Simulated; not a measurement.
# SiNiGe4: the cost of one run

Computed with an electronic-structure code (DFT PBE, scalar-relativistic, plane waves, PAW, unless a step's input says otherwise).

## (1) The starting structure

The structure is cubic, space group F-43m (No. 216). Conventional cell: a = 7.577 Å, b = 7.577 Å, c = 7.577 Å, α = 90.00°, β = 90.00°, γ = 90.00°. Si (site symmetry -43m) has 12 Ge at 3.14 Å and 4 Ni at 3.28 Å as nearest neighbours. Around Ni (site symmetry -43m) lie 12 Ge at 3.14 Å and 4 Si at 3.28 Å. 

As a file:

```cif
data_structure
_symmetry_space_group_name_H-M 'P 1'
_symmetry_Int_Tables_number 1
_cell_length_a 5.3576
_cell_length_b 5.3576
_cell_length_c 5.3576
_cell_angle_alpha 60.000
_cell_angle_beta 60.000
_cell_angle_gamma 60.000
_cell_volume 108.74
loop_
_atom_site_label
_atom_site_type_symbol
_atom_site_fract_x
_atom_site_fract_y
_atom_site_fract_z
_atom_site_occupancy
Si1 Si 0.25000 0.25000 0.25000 1
Ni1 Ni 0.00000 0.00000 0.00000 1
Ge1 Ge 0.62487 0.12538 0.62487 1
Ge2 Ge 0.62487 0.62487 0.12538 1
Ge3 Ge 0.62487 0.62487 0.62487 1
Ge4 Ge 0.12538 0.62487 0.62487 1
```

A structure generator made this guess: species swapped into a database cell of PrDyAl4 (F-43m, No. 216), with Ni on the Pr sites, Si on the Dy sites and Ge on the Al sites. The dimensions are guesses.

## (2) Probe: one point on a coarse mesh

The input, input.yaml:

```yaml
crystal:
  lattice:
    - [0.0, 3.78840895, 3.78840895]
    - [3.78840895, 0.0, 3.78840895]
    - [3.78840895, 3.78840895, 0.0]
  atoms:
    - { symbol: Si, position: [0.25, 0.25, 0.25] }
    - { symbol: Ni, position: [0.0, 0.0, 0.0], spin: 2.0 }
    - { symbol: Ge, position: [0.62487395, 0.12537816, 0.62487395] }
    - { symbol: Ge, position: [0.62487395, 0.62487395, 0.12537816] }
    - { symbol: Ge, position: [0.62487395, 0.62487395, 0.62487395] }
    - { symbol: Ge, position: [0.12537816, 0.62487395, 0.62487395] }
basis:
  ecutwfc: 420
kpoints:
  mp_grid: { grid: [4, 4, 4] }
hamiltonian:
  xc: pbe
scf:
  occupations: { method: gaussian, width: 0.1 }
  lower_state_search: "off"
output:
  forces: true
  stress: true
  eigenvalues: true
  populations: true
magnetization:
  spin_polarized: true
```

Run with:

```bash
$ dft run input.yaml --threads 1 --pin off --max-ram 2560MiB --backend cpu --events-out ev --progress --plain --runs-dir out
```

Q: Estimate wall time and peak memory on 1 thread of Arm Neoverse V1, shared host.

About 18 s, with a peak of 0.38 GiB.
